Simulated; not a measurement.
# C2H2F2Si: one molecule under many settings

How do the results and run time of C2H2F2Si respond when the settings are drawn wide?

Computed with an electronic-structure code, Gaussian basis. Level: the settings change from run to run.

### 1 The relaxed structure

The geometry comes from an earlier relaxation with PBE0-D4 in a triple-zeta def2 set; it is a stationary point, not always the lowest conformer.

SMILES `FC1=C(F)[SiH2]1`, 7 atoms, charge 0, spin multiplicity 1.

Atoms are counted from 1 here; the program's logs count them from 0.

Bond lengths: F1–C2 1.317 Å, C2–C3 1.324 Å, C2–Si5 1.818 Å, C3–F4 1.317 Å, C3–Si5 1.818 Å, Si5–H6 1.485 Å, Si5–H7 1.485 Å. Angles: F1–C2–C3 138.3°, F1–C2–Si5 153.1°, C3–C2–Si5 68.6°, C2–C3–F4 138.3°, C2–C3–Si5 68.6°, F4–C3–Si5 153.1°, C2–Si5–C3 42.7°, C2–Si5–H6 122.2°, C2–Si5–H7 122.2°, C3–Si5–H6 122.2°, C3–Si5–H7 122.2°, H6–Si5–H7 110.1°.

### 2 CCSD/def2-SVP

This run has a point charge of 2.00 e beside it.

The input, in.yaml:

```yaml
crystal:
  periodic: [false, false, false]
  atoms:
    - {symbol: F, position_ang: [0.324470, -1.537610, 1.672047]}
    - {symbol: C, position_ang: [0.115338, -0.697262, 0.679256]}
    - {symbol: C, position_ang: [-0.484917, -0.692197, -0.501334]}
    - {symbol: F, position_ang: [-1.166772, -1.525013, -1.260969]}
    - {symbol: Si, position_ang: [0.271597, 0.920638, -0.136157]}
    - {symbol: H, position_ang: [-0.533516, 2.097381, 0.278251]}
    - {symbol: H, position_ang: [1.535000, 1.365962, -0.776596]}
basis:
  gaussian: {orbitals: def2-SVP, point_charges: [{charge: 2.00, position_ang: [5.114, 0.982, 0.406]}]}
hamiltonian: {xc: {name: HF}}
correlation: {method: ccsd}
```

Started as:

```console
> dft run in.yaml --threads 2 --pin off --events-out ev --progress --plain --max-ram 4352MiB
```

What it wrote:

```text
Functional definition: HF
  name "HF"
  cite "Fock, Z. Phys. 61, 126 (1930) doi:10.1007/BF01340294"
  parent pbe
  exchange = exact_x
  correlation = 0
818 factors; integrals over basis functions are off by at most 1.0e-3 eV
mean field evaluation 1: about -15353.0807 eV, gradient 2.5e1 eV
mean field evaluation 2: about -15353.1596 eV, gradient 2.5e1 eV
mean field evaluation 4: about -15354.9610 eV, gradient 4.1e0 eV
mean field evaluation 8: about -15355.0125 eV, gradient 1.9e-1 eV
mean field evaluation 16: about -15353.0804 eV, gradient 2.5e1 eV
mean field -15355.01269066 eV, -564.2863083803 hartree, gradient 2.2e-6 eV, S^2 0.000000; 0 other end points of the search recorded, 0 dependent functions left out
9 core orbitals not correlated: weight in the atoms' cores, before any rotation towards them, 1.000 or more for the frozen orbitals, at most 0.000 for the correlated occupied ones
reference -15355.01269066 eV, -564.2863083803 hartree; 14, 14 occupied and 61, 61 virtual orbitals, 818 factors
second order -19.40773921 eV of doubles, -0.00000000 eV of singles
cycle   1  -19.51554026 eV  change   -1.1e-1 eV  update   1.1e-1
cycle   2  -20.02777648 eV  change   -5.1e-1 eV  update   3.7e-2
cycle   3  -20.17270309 eV  change   -1.4e-1 eV  update   2.0e-2
cycle   4  -20.16656708 eV  change    6.1e-3 eV  update   4.9e-3
cycle   5  -20.16366043 eV  change    2.9e-3 eV  update   2.2e-3
cycle   6  -20.16414075 eV  change   -4.8e-4 eV  update   5.8e-4
cycle   7  -20.16399935 eV  change    1.4e-4 eV  update   2.6e-4
cycle   8  -20.16386561 eV  change    1.3e-4 eV  update   8.7e-5
cycle   9  -20.16388196 eV  change   -1.6e-5 eV  update   3.6e-5
cycle  10  -20.16390293 eV  change   -2.1e-5 eV  update   1.2e-5
Total energy: -15375.17659359 eV, -565.0273181455 hartree
```

It took 2.2 s on 2 threads of Arm Neoverse V2, shared host; peak memory 0.26 GiB.

T1 0.015.

### 3 wB97X-V/def2-TZVPD

This run has charge -1, multiplicity 2, high accuracy.

Edit in.yaml of step 2 so:

```diff
@@ -11,4 +11,6 @@
 basis:
-  gaussian: {orbitals: def2-SVP, point_charges: [{charge: 2.00, position_ang: [5.114, 0.982, 0.406]}]}
-hamiltonian: {xc: {name: HF}}
-correlation: {method: ccsd}
+  gaussian: {orbitals: def2-TZVPD}
+total_charge: -1
+magnetization: {spin_polarized: true, initial_magnetization: 1}
+hamiltonian: {xc: {name: wB97X-V}}
+accuracy: high
```

Launched as before.

What it wrote:

```text
Functional definition: wB97X-V
  name "wB97X-V"
  cite "Mardirossian & Head-Gordon, Phys. Chem. Chem. Phys. 16, 9904 (2014) doi:10.1039/C3CP54374A"
  cite "Becke, J. Chem. Phys. 107, 8554 (1997) doi:10.1063/1.475007"
  cite "Vydrov & Van Voorhis, J. Chem. Phys. 133, 244103 (2010) doi:10.1063/1.3521275"
  parameter omega = 0.3/bohr
  parameter cx = 0.167
  parameter cx1 = 0.603
  parameter cx2 = 1.194
  parameter css0 = 0.556
  parameter css1 = -0.257
  parameter cos0 = 1.219
  parameter cos1 = -1.850
  parameter b = 6.0
  parameter c = 0.01
  exchange = spin_sum(e_x_unif_sr(omega)*poly(b97_u_x, 1 - cx, cx1, cx2)) + cx*exact_x_sr(omega) + exact_x_lr(omega)
  correlation = spin_sum(e_c_pw_same_spin*poly(b97_u_same, css0, css1))
      + integral(e_c_pw_opposite_spin*poly(b97_u_opposite, cos0, cos1)) + vv10(b, c)
3434 factors; integrals over basis functions are off by at most 4.1e-9 eV
541 factors; integrals over basis functions are off by at most 1.7e-9 eV
mean field evaluation 1: about -15411.3563 eV, gradient 2.2e1 eV
mean field evaluation 2: about -15412.4744 eV, gradient 2.0e1 eV
mean field evaluation 4: about -15413.5763 eV, gradient 1.1e0 eV
mean field evaluation 8: about -15413.7511 eV, gradient 1.5e-1 eV
mean field evaluation 16: about -15413.7523 eV, gradient 1.6e-3 eV
mean field evaluation 32: about -15413.7523 eV, gradient 9.1e-6 eV
mean field evaluation 64: about -15413.3488 eV, gradient 3.0e0 eV
mean field -15413.75230781 eV, -566.4449494955 hartree, gradient 9.0e-8 eV, S^2 0.753226; 6 other end points of the search recorded, 0 dependent functions left out
reference -15413.75230794 eV, -566.4449495001 hartree; 24, 23 occupied and 191, 192 virtual orbitals, 3434 factors
Total energy: -15413.75230794 eV, -566.4449495001 hartree
```

Run time: 5.5 min. Hardware: 2 threads of Arm Neoverse V2, shared host; peak memory 2.2 GiB.

⟨S²⟩ 0.753.

### 4 wB97X-V/def2-mTZVPP

Set apart from the defaults: coordinates scaled by 1.25, a grid of angular degree 47.

The input, in.yaml:

```yaml
crystal:
  periodic: [false, false, false]
  atoms:
    - {symbol: F, position_ang: [0.405588, -1.922013, 2.090058]}
    - {symbol: C, position_ang: [0.144172, -0.871578, 0.849070]}
    - {symbol: C, position_ang: [-0.606147, -0.865247, -0.626667]}
    - {symbol: F, position_ang: [-1.458465, -1.906266, -1.576211]}
    - {symbol: Si, position_ang: [0.339496, 1.150798, -0.170196]}
    - {symbol: H, position_ang: [-0.666894, 2.621726, 0.347814]}
    - {symbol: H, position_ang: [1.918750, 1.707453, -0.970745]}
basis:
  gaussian: {orbitals: def2-mTZVPP, final_grid: {core_spheres: 20, valence_spheres: 16, degree: 47}}
hamiltonian: {xc: {name: wB97X-V}}
output: {forces: true}
```

Same command.

What it wrote:

```text
Functional definition: wB97X-V
  name "wB97X-V"
  cite "Mardirossian & Head-Gordon, Phys. Chem. Chem. Phys. 16, 9904 (2014) doi:10.1039/C3CP54374A"
  cite "Becke, J. Chem. Phys. 107, 8554 (1997) doi:10.1063/1.475007"
  cite "Vydrov & Van Voorhis, J. Chem. Phys. 133, 244103 (2010) doi:10.1063/1.3521275"
  parameter omega = 0.3/bohr
  parameter cx = 0.167
  parameter cx1 = 0.603
  parameter cx2 = 1.194
  parameter css0 = 0.556
  parameter css1 = -0.257
  parameter cos0 = 1.219
  parameter cos1 = -1.850
  parameter b = 6.0
  parameter c = 0.01
  exchange = spin_sum(e_x_unif_sr(omega)*poly(b97_u_x, 1 - cx, cx1, cx2)) + cx*exact_x_sr(omega) + exact_x_lr(omega)
  correlation = spin_sum(e_c_pw_same_spin*poly(b97_u_same, css0, css1))
      + integral(e_c_pw_opposite_spin*poly(b97_u_opposite, cos0, cos1)) + vv10(b, c)
1032 factors; their error is unknown
302 factors; integrals over basis functions are off by at most 1.0e-5 eV
mean field evaluation 1: about -15402.0201 eV, gradient 4.3e1 eV
mean field evaluation 2: about -15397.1417 eV, gradient 7.7e1 eV
mean field evaluation 4: about -15406.1876 eV, gradient 3.5e0 eV
mean field evaluation 8: about -15406.2372 eV, gradient 7.2e-2 eV
mean field evaluation 16: about -15406.2883 eV, gradient 1.6e-4 eV
mean field -15406.28830032 eV, -566.1706522793 hartree, gradient 6.1e-5 eV, S^2 0.000000; 0 other end points of the search recorded, 0 dependent functions left out
the calculation of the forces begins
reference -15406.28829859 eV, -566.1706522160 hartree; 23, 23 occupied and 100, 100 virtual orbitals, 1032 factors
Total energy: -15406.28829859 eV, -566.1706522160 hartree
Atom 0 at     0.405588    -1.922013     2.090058 Å, force    -0.920416     3.463609    -4.206529 eV/Å
Atom 1 at     0.144172    -0.871578     0.849070 Å, force    -2.388872    -0.733185    -4.176114 eV/Å
Atom 2 at    -0.606147    -0.865247    -0.626667 Å, force     1.964205    -0.769782     4.385498 eV/Å
Atom 3 at    -1.458465    -1.906266    -1.576211 Å, force     2.868537     3.431570     3.245695 eV/Å
Atom 4 at     0.339496     1.150798    -0.170196 Å, force    -0.486646    -1.722559     0.240106 eV/Å
Atom 5 at    -0.666894     2.621726     0.347814 Å, force     1.805857    -2.656674    -0.929591 eV/Å
Atom 6 at     1.918750     1.707453    -0.970745 Å, force    -2.842667    -1.012979     1.440936 eV/Å
Dipole moment:     0.341944     1.210302    -0.168668 e Å
```

It took 4.9 s on 2 threads of Arm Neoverse V2, shared host; peak memory 0.29 GiB.

Largest force 5.526 eV/Å, dipole 6.09 D.

### 5 wB97X-V/6-31++G**

Set apart from the defaults: charge +1, multiplicity 2, restricted open-shell orbitals, density fitting with cc-pVTZ-jkfit, finite nuclei, the search for lower states set to off.

The input, in.yaml:

```yaml
crystal:
  periodic: [false, false, false]
  atoms:
    - {symbol: F, position_ang: [0.324470, -1.537610, 1.672047]}
    - {symbol: C, position_ang: [0.115338, -0.697262, 0.679256]}
    - {symbol: C, position_ang: [-0.484917, -0.692197, -0.501334]}
    - {symbol: F, position_ang: [-1.166772, -1.525013, -1.260969]}
    - {symbol: Si, position_ang: [0.271597, 0.920638, -0.136157]}
    - {symbol: H, position_ang: [-0.533516, 2.097381, 0.278251]}
    - {symbol: H, position_ang: [1.535000, 1.365962, -0.776596]}
basis:
  gaussian: {orbitals: "6-31++G**", fitting: {mean_field: cc-pVTZ-jkfit}, nuclear_model: gaussian}
total_charge: 1
magnetization: {spin_polarized: false, initial_magnetization: 1}
hamiltonian: {xc: {name: wB97X-V}}
scf: {lower_state_search: off}
```

The command is unchanged.

What it wrote:

```text
Functional definition: wB97X-V
  name "wB97X-V"
  cite "Mardirossian & Head-Gordon, Phys. Chem. Chem. Phys. 16, 9904 (2014) doi:10.1039/C3CP54374A"
  cite "Becke, J. Chem. Phys. 107, 8554 (1997) doi:10.1063/1.475007"
  cite "Vydrov & Van Voorhis, J. Chem. Phys. 133, 244103 (2010) doi:10.1063/1.3521275"
  parameter omega = 0.3/bohr
  parameter cx = 0.167
  parameter cx1 = 0.603
  parameter cx2 = 1.194
  parameter css0 = 0.556
  parameter css1 = -0.257
  parameter cos0 = 1.219
  parameter cos1 = -1.850
  parameter b = 6.0
  parameter c = 0.01
  exchange = spin_sum(e_x_unif_sr(omega)*poly(b97_u_x, 1 - cx, cx1, cx2)) + cx*exact_x_sr(omega) + exact_x_lr(omega)
  correlation = spin_sum(e_c_pw_same_spin*poly(b97_u_same, css0, css1))
      + integral(e_c_pw_opposite_spin*poly(b97_u_opposite, cos0, cos1)) + vv10(b, c)
these checks for a lower state are left out or cut short: stability, starts, cluster_reference, orbital_swaps, neighbouring_geometries, increment
497 factors; integrals over basis functions are off by at most 1.6e-1 eV
497 factors; integrals over basis functions are off by at most 7.1e-4 eV
mean field evaluation 1: about -15391.6887 eV, gradient 5.9e1 eV
mean field evaluation 2: about -15391.6910 eV, gradient 5.9e1 eV
mean field evaluation 4: about -15400.3744 eV, gradient 1.2e1 eV
mean field evaluation 8: about -15400.8335 eV, gradient 1.3e-1 eV
mean field evaluation 16: about -15400.8336 eV, gradient 3.8e-5 eV
mean field -15400.83355115 eV, -565.9701939450 hartree, gradient 5.9e-6 eV, S^2 0.750000; 0 other end points of the search recorded, 0 dependent functions left out
reference -15400.83354812 eV, -565.9701938336 hartree; 23, 22 occupied and 88, 89 virtual orbitals, 497 factors
Total energy: -15400.83354812 eV, -565.9701938336 hartree
Checks for a lower state left out: stability, starts, cluster_reference, orbital_swaps, neighbouring_geometries, increment
```

Wall time 6 s (2 threads of Arm Neoverse V2, shared host).

(Continued in part 2 of 2.)
